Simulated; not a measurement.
**GeH3F (singlet): correlated methods under varied settings at distance Ge1–F2 = 6.004 Å**

What do other methods and options give for GeH3F (singlet) at this geometry, and how long do they take?

Program: an electronic-structure code, Gaussian basis. Level of theory: the settings change from run to run. These are calculated values, not measurements.

36 further runs of the same task are left out: 7 for a known fault of the program, 1 for a mislabelled method, 26 that didn't finish, 2 set aside as unsound or not needed.

### 1 What is computed

The geometry derives from a PBE0/def2-TZVP stationary point (not a proven minimum). One bond is set to the value named and the two fragments are kept rigid. No spin-orbit coupling is included. The filled d shell of Ge may be among the frozen orbitals whatever the setting's name suggests; the logs give the count.

5 atoms, charge 0, spin multiplicity 1.

Atoms are counted from 1 here; the program's logs count them from 0.

Bond lengths: Ge1–H3 1.533 Å, Ge1–H4 1.533 Å, Ge1–H5 1.533 Å. Angles: H3–Ge1–H4 112.5°, H3–Ge1–H5 112.5°, H4–Ge1–H5 112.5°.

### 2 MRCISD+Q(relaxed)(2,2)/STO-3G

in.yaml reads:

```yaml
crystal:
  periodic: [false, false, false]
  atoms:
    - {symbol: Ge, position_ang: [-1.191239, -0.008521, 0.005476]}
    - {symbol: F, position_ang: [4.812544, 0.034425, -0.022122]}
    - {symbol: H, position_ang: [-1.630665, 1.460344, 0.008416]}
    - {symbol: H, position_ang: [-1.609013, -0.748352, 1.281714]}
    - {symbol: H, position_ang: [-1.620743, -0.746759, -1.267787]}
basis:
  gaussian: {orbitals: STO-3G}
correlation: {method: fic_mrcisd_q_relaxed, electrons: outside_noble_gas, active_space: {window: {electrons: 2, orbitals: 2}}}
```

Started as:

```console
> dft run in.yaml --threads 1 --pin off --events-out ev --progress --plain --max-ram 2393MiB
```

The program printed:

```text
Functional definition: HF
  name "HF"
  cite "Fock, Z. Phys. 61, 126 (1930) doi:10.1007/BF01340294"
  parent pbe
  exchange = exact_x
  correlation = 0
279 factors; integrals over basis functions are off by at most 2.0e-5 eV
mean field evaluation 1: about -58529.2521 eV, gradient 8.6e0 eV
mean field evaluation 2: about -58529.2502 eV, gradient 8.6e0 eV
mean field evaluation 4: about -58529.4531 eV, gradient 6.2e0 eV
mean field evaluation 8: about -58529.5079 eV, gradient 5.3e0 eV
mean field evaluation 16: about -58535.0408 eV, gradient 3.2e-6 eV
mean field evaluation 32: about -58535.0408 eV, gradient 3.4e-2 eV
mean field -58535.04079893 eV, -2151.1230728848 hartree, gradient 3.2e-6 eV, S^2 0.000000; 4 other end points of the search recorded, 0 dependent functions left out; unrestricted orbitals would lower it
reference -58535.04079893 eV, -2151.1230728848 hartree; 22, 22 occupied and 4, 4 virtual orbitals, 279 factors
state -58543.27067043 eV, -2151.4255150841 hartree
contracted CI cycle   1: correlation 0.00000000 eV, 0.0000000000 hartree, residual 6.75e0 eV
contracted CI cycle   2: correlation -1.31981962 eV, -0.0485024766 hartree, residual 9.91e-1 eV
contracted CI cycle   3: correlation -1.34437280 eV, -0.0494047891 hartree, residual 2.03e-1 eV
contracted CI cycle   4: correlation -1.34569634 eV, -0.0494534283 hartree, residual 4.98e-2 eV
contracted CI cycle   5: correlation -1.34577079 eV, -0.0494561642 hartree, residual 9.68e-3 eV
contracted CI cycle   6: correlation -1.34577411 eV, -0.0494562864 hartree, residual 2.19e-3 eV
contracted CI cycle   7: correlation -1.34577429 eV, -0.0494562931 hartree, residual 4.15e-4 eV
state -58543.27067043 eV, -2151.4255150841 hartree; corrected -58544.67284004 eV, -2151.4770438668 hartree
Total energy: -58544.67284004 eV, -2151.4770438668 hartree
```

It took 0.75 s on 1 thread of Intel Xeon 6975P-C, shared host.

From the report: 4 determinants; active occupations 1.00, 1.00.

### 3 MP2 on UHF/cc-pVDZ

in.yaml: that of step 2 with these lines changed.

```diff
@@ -9,3 +9,4 @@
 basis:
-  gaussian: {orbitals: STO-3G}
-correlation: {method: fic_mrcisd_q_relaxed, electrons: outside_noble_gas, active_space: {window: {electrons: 2, orbitals: 2}}}
+  gaussian: {orbitals: cc-pVDZ}
+magnetization: {spin_polarized: true, initial_magnetization: 0}
+correlation: {method: mp2, electrons: valence}
```

The command is unchanged.

The program printed:

```text
Functional definition: HF
  name "HF"
  cite "Fock, Z. Phys. 61, 126 (1930) doi:10.1007/BF01340294"
  parent pbe
  exchange = exact_x
  correlation = 0
582 factors; integrals over basis functions are off by at most 1.0e-3 eV
mean field evaluation 1: about -59214.1010 eV, gradient 3.0e1 eV
mean field evaluation 2: about -59214.1010 eV, gradient 3.0e1 eV
mean field evaluation 4: about -59216.3519 eV, gradient 1.6e1 eV
mean field evaluation 8: about -59195.5019 eV, gradient 5.3e1 eV
mean field evaluation 16: about -59220.3383 eV, gradient 6.9e0 eV
mean field evaluation 32: about -59223.1172 eV, gradient 2.3e-8 eV
mean field evaluation 64: about -59223.0982 eV, gradient 1.0e0 eV
mean field evaluation 96: about -59223.1170 eV, gradient 6.1e-2 eV
mean field evaluation 128: about -59223.0321 eV, gradient 6.3e0 eV
mean field evaluation 160: about -59218.1405 eV, gradient 5.8e0 eV
mean field evaluation 192: about -59217.4104 eV, gradient 9.6e0 eV
mean field -59223.11718968 eV, -2176.4094138500 hartree, gradient 8.5e-11 eV, S^2 1.006513; 13 other end points of the search recorded, 0 dependent functions left out
10 core orbitals not correlated: weight in the atoms' cores, before any rotation towards them, 1.000 or more for the frozen orbitals, at most 0.000 for the correlated occupied ones
reference -59223.11718968 eV, -2176.4094138500 hartree; 12, 12 occupied and 34, 34 virtual orbitals, 582 factors
second order -6.82487345 eV of doubles, -0.00000000 eV of singles
Total energy: -59229.94206313 eV, -2176.6602233232 hartree
```

Wall time 4.9 s (1 thread of Intel Xeon 6975P-C, shared host).

From the report: ⟨S²⟩ of the determinant 1.007 (pure singlet: 0.00). The determinant is far from a pure spin state, so its energy mixes those of several spin states (harmless only where they are near-degenerate, as at dissociation).

### 4 CCSD on RHF/cc-pVDZ

in.yaml: that of step 3 with these lines changed.

```diff
@@ -10,3 +10,4 @@
   gaussian: {orbitals: cc-pVDZ}
-magnetization: {spin_polarized: true, initial_magnetization: 0}
-correlation: {method: mp2, electrons: valence}
+magnetization: {spin_polarized: false}
+correlation: {method: ccsd, electrons: outside_noble_gas}
+output: {forces: true}
```

Launched as before.

The program printed:

```text
Functional definition: HF
  name "HF"
  cite "Fock, Z. Phys. 61, 126 (1930) doi:10.1007/BF01340294"
  parent pbe
  exchange = exact_x
  correlation = 0
582 factors; integrals over basis functions are off by at most 1.0e-3 eV
mean field evaluation 1: about -59214.1010 eV, gradient 4.2e1 eV
mean field evaluation 2: about -59214.1010 eV, gradient 4.2e1 eV
mean field evaluation 4: about -59216.3519 eV, gradient 2.3e1 eV
mean field evaluation 8: about -59195.5021 eV, gradient 7.4e1 eV
mean field evaluation 16: about -59217.7148 eV, gradient 1.9e-1 eV
mean field evaluation 32: about -59195.5089 eV, gradient 7.4e1 eV
mean field evaluation 64: about -59217.7012 eV, gradient 3.3e-1 eV
mean field -59217.71537734 eV, -2176.2109009080 hartree, gradient 1.6e-6 eV, S^2 0.000000; 3 other end points of the search recorded, 0 dependent functions left out; unrestricted orbitals would lower it
unrestricted determinant -59223.11718837 eV, -2176.4094138019 hartree, S^2 1.0065
15 core orbitals not correlated: weight in the atoms' cores, before any rotation towards them, 1.000 or more for the frozen orbitals, at most 0.000 for the correlated occupied ones
reference -59217.71537734 eV, -2176.2109009080 hartree; 7, 7 occupied and 34, 34 virtual orbitals, 582 factors
second order -10.80986663 eV of doubles, -0.00000000 eV of singles
cycle   1  -8.53951157 eV  change    -1.0e0 eV  update   2.1e-1
cycle   2  -9.33671451 eV  change   -8.0e-1 eV  update   1.5e-1
cycle   3  -9.57002176 eV  change   -2.3e-1 eV  update   1.7e-1
cycle   4  -9.95716112 eV  change   -3.9e-1 eV  update   1.6e-1
cycle   5  -10.13236725 eV  change   -1.8e-1 eV  update   1.6e-1
cycle   6  -10.40574471 eV  change   -2.7e-1 eV  update   1.4e-1
cycle   7  -10.56399872 eV  change   -1.6e-1 eV  update   1.3e-1
cycle   8  -10.77199071 eV  change   -2.1e-1 eV  update   1.2e-1
cycle   9  -10.90521200 eV  change   -1.3e-1 eV  update   1.0e-1
cycle  10  -11.05889743 eV  change   -1.5e-1 eV  update   8.8e-2
cycle  11  -11.16036189 eV  change   -1.0e-1 eV  update   7.3e-2
cycle  12  -11.26769279 eV  change   -1.1e-1 eV  update   6.0e-2
cycle  13  -11.60481812 eV  change   -3.4e-1 eV  update   4.9e-2
cycle  14  -11.65139630 eV  change   -4.7e-2 eV  update   2.0e-2
cycle  15  -11.62380237 eV  change    2.8e-2 eV  update   7.7e-3
cycle  16  -11.64317949 eV  change   -1.9e-2 eV  update   1.0e-2
cycle  17  -11.65214628 eV  change   -9.0e-3 eV  update   1.2e-3
cycle  18  -11.64212674 eV  change    1.0e-2 eV  update   2.9e-3
cycle  19  -11.64738350 eV  change   -5.3e-3 eV  update   1.5e-3
cycle  20  -11.64567706 eV  change    1.7e-3 eV  update   8.5e-4
cycle  21  -11.64571808 eV  change   -4.1e-5 eV  update   3.0e-5
cycle  22  -11.64567585 eV  change    4.2e-5 eV  update   1.2e-5
cycle  23  -11.64567891 eV  change   -3.1e-6 eV  update   3.9e-6
cycle  24  -11.64568115 eV  change   -2.2e-6 eV  update   1.8e-6
cycle  25  -11.64568491 eV  change   -3.8e-6 eV  update   9.7e-7
cycle  26  -11.64568533 eV  change   -4.1e-7 eV  update   3.6e-7
cycle  27  -11.64568520 eV  change    1.2e-7 eV  update   1.9e-7
cycle  28  -11.64568514 eV  change    6.0e-8 eV  update   8.8e-8
cycle  29  -11.64568511 eV  change    3.6e-8 eV  update   3.6e-8
cycle  30  -11.64568512 eV  change   -1.5e-8 eV  update   1.7e-8
cycle  31  -11.64568513 eV  change   -3.3e-9 eV  update   8.8e-9
WARN: the results are in doubt because among natural orbitals full CI differs from the method by -0.099 eV
the calculation of the forces begins
Total energy: -59229.36106246 eV, -2176.6388719427 hartree
Atom 0 at    -1.191239    -0.008521     0.005476 Å, force     0.274448     0.001964    -0.001262 eV/Å
Atom 1 at     4.812544     0.034425    -0.022122 Å, force    -0.004326    -0.000031     0.000020 eV/Å
Atom 2 at    -1.630665     1.460344     0.008416 Å, force    -0.090746     0.097948     0.000479 eV/Å
Atom 3 at    -1.609013    -0.748352     1.281714 Å, force    -0.089296    -0.049994     0.085767 eV/Å
Atom 4 at    -1.620743    -0.746759    -1.267787 Å, force    -0.090081    -0.049887    -0.085004 eV/Å
Dipole moment:     0.143582     0.001027    -0.000660 e Å
In doubt: among natural orbitals full CI differs from the method by -0.099 eV
```

It took 2.5 s on 1 thread of Intel Xeon 6975P-C, shared host.

From the report: correlation -11.6457 eV; T1 0.216; largest double amplitude 1.40. The program marks this result as in doubt; its last lines say why.

(Continued in part 2 of 2.)
